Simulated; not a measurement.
# Ionisation of O: one atom, several choices of relativity

Aim: the ionisation energy of O ([He] 2s2 2p4) to O⁺ ([He] 2s2 2p3) for each choice of relativity, and which comes nearest the tabulated value.

Method: Kohn-Sham, PBEsol, spin-unpolarised, spherical densities. Code: a radial shooting solver on a logarithmic mesh, Libxc functionals.

**The experiment to reproduce.**

NIST Atomic Spectra Database reports: ionisation energy of O 13.6181 eV.

The session ends by setting its results against them.

### 1 The atom as given

- element: oxygen (Z = 8)
- charge: 0
- electrons: 8
- configuration: [He] 2s2 2p4
- ion: O⁺, [He] 2s2 2p3
- choices: non-relativistic; scalar-relativistic; Dirac, 2j+1 shares; Dirac, low j first; scalar-relativistic, finite nucleus; Dirac, 2j+1 shares, finite nucleus; Dirac, c × 5; Dirac, c × 0.85; Dirac, c × 100

In the logs a row gives level, spin channel, occupation and eigenvalue; Etot, Ekin, Encl (electron-nucleus), Eh (Hartree) and Exc are energies, all in hartree; err is the last residual, it the number of iterations.

### 2 non-relativistic: O

Input:

```text
Z 8
configuration [He] 2s2 2p4 3s0 3p0
relativity non-relativistic
functional pbe_sol,pbe_sol
spin unpolarised
nucleus point
```

The run is started by

```
$ python run_ks.py task.json out
```

This one command runs every case of the session in turn.

Standard output:

```text
1s      1   2.0000         -18.82804532
2s      1   2.0000          -0.87323878
2p      1   4.0000          -0.33005522
3s      1   0.0000          -0.00497212
3p      1   0.0000           0.00088619
Etot -74.69266763441034
Ekin 74.44992590738184
Encl -177.5003731099397
Eh 36.3593457571441
Exc -8.001566188996591
err 1.811469854298673e-09
it 14
```

Wall time 0.04 s (1 thread of Arm Neoverse V2, shared host); peak memory 0.24 GiB.

2p is the highest filled level (-8.981 eV).

From the orbitals of this run (lengths in bohr):

```csv
level,occupation,energy (eV),<r>,outermost maximum (interpolated),90 % within,nodes
1s,2,-512.34,0.2001,0.130,0.358,0
2s,2,-23.762,1.144,0.874,1.84,1
2p,4,-8.981,1.265,0.819,2.22,0
```

The radial density on a logarithmic grid:

```csv
r (bohr),4πr²ρ (e/bohr)
0.00770,0.2052
0.0106,0.3714
0.0146,0.6607
0.0200,1.132
0.0275,1.904
0.0379,3.061
0.0517,4.585
0.0712,6.389
0.0981,7.952
0.134,8.510
0.185,7.516
0.254,5.320
0.347,3.493
0.478,3.282
0.658,4.277
0.899,4.670
1.24,3.604
1.71,1.888
2.33,0.6776
3.21,0.1532
4.42,0.02063
```

### 3 non-relativistic: O⁺

Input:

```text
Z 8
configuration [He] 2s2 2p3
relativity non-relativistic
functional pbe_sol,pbe_sol
spin unpolarised
nucleus point
```

Standard output:

```text
1s      1   2.0000         -19.52040057
2s      1   2.0000          -1.44909819
2p      1   3.0000          -0.89556116
Etot -74.091161709023
Ekin 73.87828206449967
Encl -172.12392135425398
Eh 31.71615023030217
Exc -7.561672649570848
err 4.3171893656775965e-10
it 14
```

Run time: 0.04 s. Hardware: 1 thread of Arm Neoverse V2, shared host; peak memory 0.24 GiB.

Δ-SCF with non-relativistic: 16.368 eV.

### 4 scalar-relativistic: O

Input:

```text
Z 8
configuration [He] 2s2 2p4 3s0 3p0
relativity scalar-relativistic
functional pbe_sol,pbe_sol
spin unpolarised
nucleus point
c 137.035999084
```

Standard output:

```text
1s      1   2.0000         -18.84405893
2s      1   2.0000          -0.87494985
2p      1   4.0000          -0.32979641
3s      1   0.0000          -0.00501248
3p      1   0.0000           0.00088612
Etot -74.74885475393971
Ekin 74.61021009223268
Encl -177.73351774727962
Eh 36.38309410449191
Exc -8.008641203384666
err 1.8219807677887538e-09
it 14
```

Wall time 0.05 s (1 thread of Arm Neoverse V2, shared host); peak memory 0.24 GiB.

Highest occupied level: 2p at -8.974 eV.

### 5 scalar-relativistic: O⁺

Input:

```text
Z 8
configuration [He] 2s2 2p3
relativity scalar-relativistic
functional pbe_sol,pbe_sol
spin unpolarised
nucleus point
c 137.035999084
```

Standard output:

```text
1s      1   2.0000         -19.53636973
2s      1   2.0000          -1.45099134
2p      1   3.0000          -0.89529500
Etot -74.14765068332038
Ekin 74.03921258461953
Encl -172.35774812229715
Eh 31.739714638243456
Exc -7.568829783886214
err 4.286233122839625e-10
it 14
```

It took 0.04 s on 1 thread of Arm Neoverse V2, shared host; peak memory 0.24 GiB.

Δ-SCF with scalar-relativistic: 16.360 eV.

### 6 Dirac, 2j+1 shares: O

Input:

```text
Z 8
configuration [He] 2s2 2p4 3s0 3p0
relativity Dirac
functional pbe_sol,pbe_sol
spin unpolarised
j_filling average
nucleus point
c 137.035999084
```

Standard output:

```text
1s1/2   1   2.0000         -18.84355525
2s1/2   1   2.0000          -0.87492557
2p1/2   1   1.3333          -0.33066810
2p3/2   1   2.6667          -0.32932982
3s1/2   1   0.0000          -0.00501339
3p1/2   1   0.0000           0.00088611
3p3/2   1   0.0000           0.00088612
Etot -74.7488596865135
Ekin 74.61872263882046
Encl -177.74292143658258
Eh 36.384345783808854
Exc -8.009006672560238
err 1.8219216718560356e-09
it 14
```

It took 0.05 s on 1 thread of Arm Neoverse V2, shared host; peak memory 0.24 GiB.

The top filled level is 2p3/2, -8.962 eV.

### 7 Dirac, 2j+1 shares: O⁺

Input: that of step 6 with these lines changed.

```diff
@@ -1,3 +1,3 @@
 Z 8
-configuration [He] 2s2 2p4 3s0 3p0
+configuration [He] 2s2 2p3
 relativity Dirac
```

Standard output:

```text
1s1/2   1   2.0000         -19.53584027
2s1/2   1   2.0000          -1.45095450
2p1/2   1   1.0000          -0.89633457
2p3/2   1   2.0000          -0.89472183
Etot -74.14765475294621
Ekin 74.0479758061345
Encl -172.3674861936263
Eh 31.741074112661803
Exc -7.569218478116227
err 4.2943935948510526e-10
it 14
```

Run time: 0.04 s. Hardware: 1 thread of Arm Neoverse V2, shared host; peak memory 0.24 GiB.

Δ-SCF with Dirac, 2j+1 shares: 16.360 eV.

### 8 Dirac, low j first: O

Input:

```text
Z 8
configuration [He] 2s2 2p4 3s0 3p0
relativity Dirac
functional pbe_sol,pbe_sol
spin unpolarised
j_filling energy
nucleus point
c 137.035999084
```

Standard output:

```text
1s1/2   1   2.0000         -18.84292943
2s1/2   1   2.0000          -0.87475022
2p1/2   1   2.0000          -0.33049763
2p3/2   1   2.0000          -0.32915973
3s1/2   1   0.0000          -0.00500673
3p1/2   1   0.0000           0.00088613
3p3/2   1   0.0000           0.00088614
Etot -74.74975174447528
Ekin 74.6213939390002
Encl -177.7485453029192
Eh 36.386739568655656
Exc -8.009339949211913
err 1.821669478992081e-09
it 14
```

Wall time 0.05 s (1 thread of Arm Neoverse V2, shared host); peak memory 0.24 GiB.

The top filled level is 2p3/2, -8.957 eV.

### 9 Dirac, low j first: O⁺

Input: that of step 8 with these lines changed.

```diff
@@ -1,3 +1,3 @@
 Z 8
-configuration [He] 2s2 2p4 3s0 3p0
+configuration [He] 2s2 2p3
 relativity Dirac
```

Standard output:

```text
1s1/2   1   2.0000         -19.53478805
2s1/2   1   2.0000          -1.45067227
2p1/2   1   2.0000          -0.89603965
2p3/2   1   1.0000          -0.89442745
Etot -74.1492672244502
Ekin 74.05280661188999
Encl -172.37711305816399
Eh 31.74481036678707
Exc -7.569771144963285
err 4.3094350013826675e-10
it 14
```

Run time: 0.04 s. Hardware: 1 thread of Arm Neoverse V2, shared host; peak memory 0.24 GiB.

Dirac, low j first gives an ionisation energy of 16.340 eV.

### 10 scalar-relativistic, finite nucleus: O

Input:

```text
Z 8
configuration [He] 2s2 2p4 3s0 3p0
relativity scalar-relativistic
functional pbe_sol,pbe_sol
spin unpolarised
nucleus finite rms 2.6991 fm
c 137.035999084
```

Standard output:

```text
1s      1   2.0000         -18.84405340
2s      1   2.0000          -0.87494956
2p      1   4.0000          -0.32979647
3s      1   0.0000          -0.00501247
3p      1   0.0000           0.00088612
Etot -74.74884080950008
Ekin 74.61016783554517
Encl -177.73345986577687
Eh 36.383091265009185
Exc -8.008640044277577
err 1.8227300985726147e-09
it 14
```

It took 0.04 s on 1 thread of Arm Neoverse V2, shared host; peak memory 0.24 GiB.

Highest occupied level: 2p at -8.974 eV.

### 11 scalar-relativistic, finite nucleus: O⁺

Input: that of step 10 with these lines changed.

```diff
@@ -1,3 +1,3 @@
 Z 8
-configuration [He] 2s2 2p4 3s0 3p0
+configuration [He] 2s2 2p3
 relativity scalar-relativistic
```

Standard output:

```text
1s      1   2.0000         -19.53636425
2s      1   2.0000          -1.45099104
2p      1   3.0000          -0.89529509
Etot -74.1476366693933
Ekin 74.03917011931193
Encl -172.35768980556736
Eh 31.73971160893567
Exc -7.568828592073533
err 4.284513881051046e-10
it 14
```

Run time: 0.04 s. Hardware: 1 thread of Arm Neoverse V2, shared host; peak memory 0.24 GiB.

scalar-relativistic, finite nucleus gives an ionisation energy of 16.360 eV.

### 12 Dirac, 2j+1 shares, finite nucleus: O

Input:

```text
Z 8
configuration [He] 2s2 2p4 3s0 3p0
relativity Dirac
functional pbe_sol,pbe_sol
spin unpolarised
j_filling average
nucleus finite rms 2.6991 fm
c 137.035999084
```

Standard output:

```text
1s1/2   1   2.0000         -18.84354973
2s1/2   1   2.0000          -0.87492528
2p1/2   1   1.3333          -0.33066815
2p3/2   1   2.6667          -0.32932988
3s1/2   1   0.0000          -0.00501339
3p1/2   1   0.0000           0.00088611
3p3/2   1   0.0000           0.00088612
Etot -74.74884574196021
Ekin 74.61868005085171
Encl -177.74286322305363
Eh 36.38434294134932
Exc -8.009005511107599
err 1.8225389718107986e-09
it 14
```

Run time: 0.05 s. Hardware: 1 thread of Arm Neoverse V2, shared host; peak memory 0.24 GiB.

Highest occupied level: 2p3/2 at -8.962 eV.

### 13 Dirac, 2j+1 shares, finite nucleus: O⁺

Input: that of step 12 with these lines changed.

```diff
@@ -1,3 +1,3 @@
 Z 8
-configuration [He] 2s2 2p4 3s0 3p0
+configuration [He] 2s2 2p3
 relativity Dirac
```

Standard output:

```text
1s1/2   1   2.0000         -19.53583480
2s1/2   1   2.0000          -1.45095420
2p1/2   1   1.0000          -0.89633466
2p3/2   1   2.0000          -0.89472191
Etot -74.14764073891564
Ekin 74.04793300772872
Encl -172.3674275430733
Eh 31.741071080369572
Exc -7.569217283940651
err 4.298923370012973e-10
it 14
```

Wall time 0.04 s (1 thread of Arm Neoverse V2, shared host); peak memory 0.24 GiB.

Dirac, 2j+1 shares, finite nucleus gives an ionisation energy of 16.360 eV.

### 14 Dirac, c × 5: O

Input:

```text
Z 8
configuration [He] 2s2 2p4 3s0 3p0
relativity Dirac
functional pbe_sol,pbe_sol
spin unpolarised
j_filling average
nucleus point
c 685.18
```

Standard output:

```text
1s1/2   1   2.0000         -18.82866479
2s1/2   1   2.0000          -0.87330609
2p1/2   1   1.3333          -0.33007967
2p3/2   1   2.6667          -0.33002620
3s1/2   1   0.0000          -0.00497376
3p1/2   1   0.0000           0.00088619
3p3/2   1   0.0000           0.00088619
Etot -74.6949116623493
Ekin 74.45665947914006
Encl -177.51005215426923
Eh 36.360344210466664
Exc -8.00186319768679
err 1.8118595689662417e-09
it 14
```

Run time: 0.05 s. Hardware: 1 thread of Arm Neoverse V2, shared host; peak memory 0.24 GiB.

2p3/2 is the highest filled level (-8.980 eV).

### 15 Dirac, c × 5: O⁺

Input: that of step 14 with these lines changed.

```diff
@@ -1,3 +1,3 @@
 Z 8
-configuration [He] 2s2 2p4 3s0 3p0
+configuration [He] 2s2 2p3
 relativity Dirac
```

Standard output:

```text
1s1/2   1   2.0000         -19.52101724
2s1/2   1   2.0000          -1.44917229
2p1/2   1   1.0000          -0.89559204
2p3/2   1   2.0000          -0.89552761
Etot -74.09341778636735
Ekin 73.8850515666523
Encl -172.13364102979722
Eh 31.71714553210593
Exc -7.561973855328363
err 4.316013809233175e-10
it 14
```

Wall time 0.04 s (1 thread of Arm Neoverse V2, shared host); peak memory 0.24 GiB.

Dirac, c × 5 gives an ionisation energy of 16.367 eV.

### 16 Dirac, c × 0.85: O

Input:

```text
Z 8
configuration [He] 2s2 2p4 3s0 3p0
relativity Dirac
functional pbe_sol,pbe_sol
spin unpolarised
j_filling average
nucleus point
c 116.4806
```

Standard output:

```text
1s1/2   1   2.0000         -18.84952525
2s1/2   1   2.0000          -0.87557567
2p1/2   1   1.3333          -0.33090440
2p3/2   1   2.6667          -0.32905119
3s1/2   1   0.0000          -0.00502938
3p1/2   1   0.0000           0.00088609
3p3/2   1   0.0000           0.00088609
Etot -74.7704928308937
Ekin 74.68380882716014
Encl -177.8363980976007
Eh 36.393969355834834
Exc -8.011872916287967
err 1.825986486127363e-09
it 14
```

Wall time 0.05 s (1 thread of Arm Neoverse V2, shared host); peak memory 0.24 GiB.

2p3/2 is the highest filled level (-8.954 eV).

### 17 Dirac, c × 0.85: O⁺

Input: that of step 16 with these lines changed.

```diff
@@ -1,3 +1,3 @@
 Z 8
-configuration [He] 2s2 2p4 3s0 3p0
+configuration [He] 2s2 2p3
 relativity Dirac
```

Standard output:

```text
1s1/2   1   2.0000         -19.54178322
2s1/2   1   2.0000          -1.45166955
2p1/2   1   1.0000          -0.89663238
2p3/2   1   2.0000          -0.89439911
Etot -74.16940336751492
Ekin 74.1134058226319
Encl -172.4613536822842
Eh 31.750669907303553
Exc -7.572125415166174
err 4.285091505062662e-10
it 14
```

Wall time 0.04 s (1 thread of Arm Neoverse V2, shared host); peak memory 0.24 GiB.

Dirac, c × 0.85 gives an ionisation energy of 16.356 eV.

### 18 Dirac, c × 100: O

Input:

```text
Z 8
configuration [He] 2s2 2p4 3s0 3p0
relativity Dirac
functional pbe_sol,pbe_sol
spin unpolarised
j_filling average
nucleus point
c 13703.59991
```

Standard output:

```text
1s1/2   1   2.0000         -18.82804687
2s1/2   1   2.0000          -0.87323895
2p1/2   1   1.3333          -0.33005528
2p3/2   1   2.6667          -0.33005514
3s1/2   1   0.0000          -0.00497212
3p1/2   1   0.0000           0.00088619
3p3/2   1   0.0000           0.00088619
Etot -74.69267324410153
Ekin 74.44994273943878
Encl -177.50039730520308
Eh 36.35934825311844
Exc -8.001566931455674
err 1.811452185597987e-09
it 14
```

Wall time 0.05 s (1 thread of Arm Neoverse V2, shared host); peak memory 0.24 GiB.

2p3/2 is the highest filled level (-8.981 eV).

### 19 Dirac, c × 100: O⁺

Input: that of step 18 with these lines changed.

```diff
@@ -1,3 +1,3 @@
 Z 8
-configuration [He] 2s2 2p4 3s0 3p0
+configuration [He] 2s2 2p3
 relativity Dirac
```

Standard output:

```text
1s1/2   1   2.0000         -19.52040212
2s1/2   1   2.0000          -1.44909838
2p1/2   1   1.0000          -0.89556124
2p3/2   1   2.0000          -0.89556108
Etot -74.09116734883844
Ekin 73.87829898638765
Encl -172.12394565109204
Eh 31.7161527183868
Exc -7.561673402520858
err 4.3171278898257976e-10
it 14
```

It took 0.04 s on 1 thread of Arm Neoverse V2, shared host; peak memory 0.24 GiB.

Δ-SCF with Dirac, c × 100: 16.368 eV.

### 20 Summary of results

```csv
relativity,E(O) (hartree),Δ-SCF (eV),−ε(HOMO) (eV),<r> HOMO (bohr),error (eV),"time, both runs"
non-relativistic,-74.69267,16.368,8.981,1.265,+2.75,0.08 s
scalar-relativistic,-74.74885,16.360,8.974,1.265,+2.74,0.09 s
"Dirac, 2j+1 shares",-74.74886,16.360,8.962,1.266,+2.74,0.09 s
"Dirac, low j first",-74.74975,16.340,8.957,1.266,+2.72,0.09 s
"scalar-relativistic, finite nucleus",-74.74884,16.360,8.974,1.265,+2.74,0.08 s
"Dirac, 2j+1 shares, finite nucleus",-74.74885,16.360,8.962,1.266,+2.74,0.09 s
"Dirac, c × 5",-74.69491,16.367,8.980,1.265,+2.75,0.09 s
"Dirac, c × 0.85",-74.77049,16.356,8.954,1.266,+2.74,0.09 s
"Dirac, c × 100",-74.69267,16.368,8.981,1.265,+2.75,0.09 s
```

In words: The NIST Atomic Spectra Database lists 13.618 eV (measured). The smallest miss is that of Dirac, low j first (+2.72 eV), the largest that of non-relativistic (+2.75 eV). Runs with a scaled speed of light are not ranked. The ionisation energies span 0.03 eV, the total energies of O 2.12 eV: most of the change in the total cancels in the difference. From the non-relativistic level to Dirac, 2j+1 shares, finite nucleus the 1s level goes from -512.34 to -512.76 eV and the ionisation energy moves by -0.01 eV. Levels marked c × scale the speed of light and are no model of nature. Spin polarisation and multiplet splitting of open shells are left out at every level.
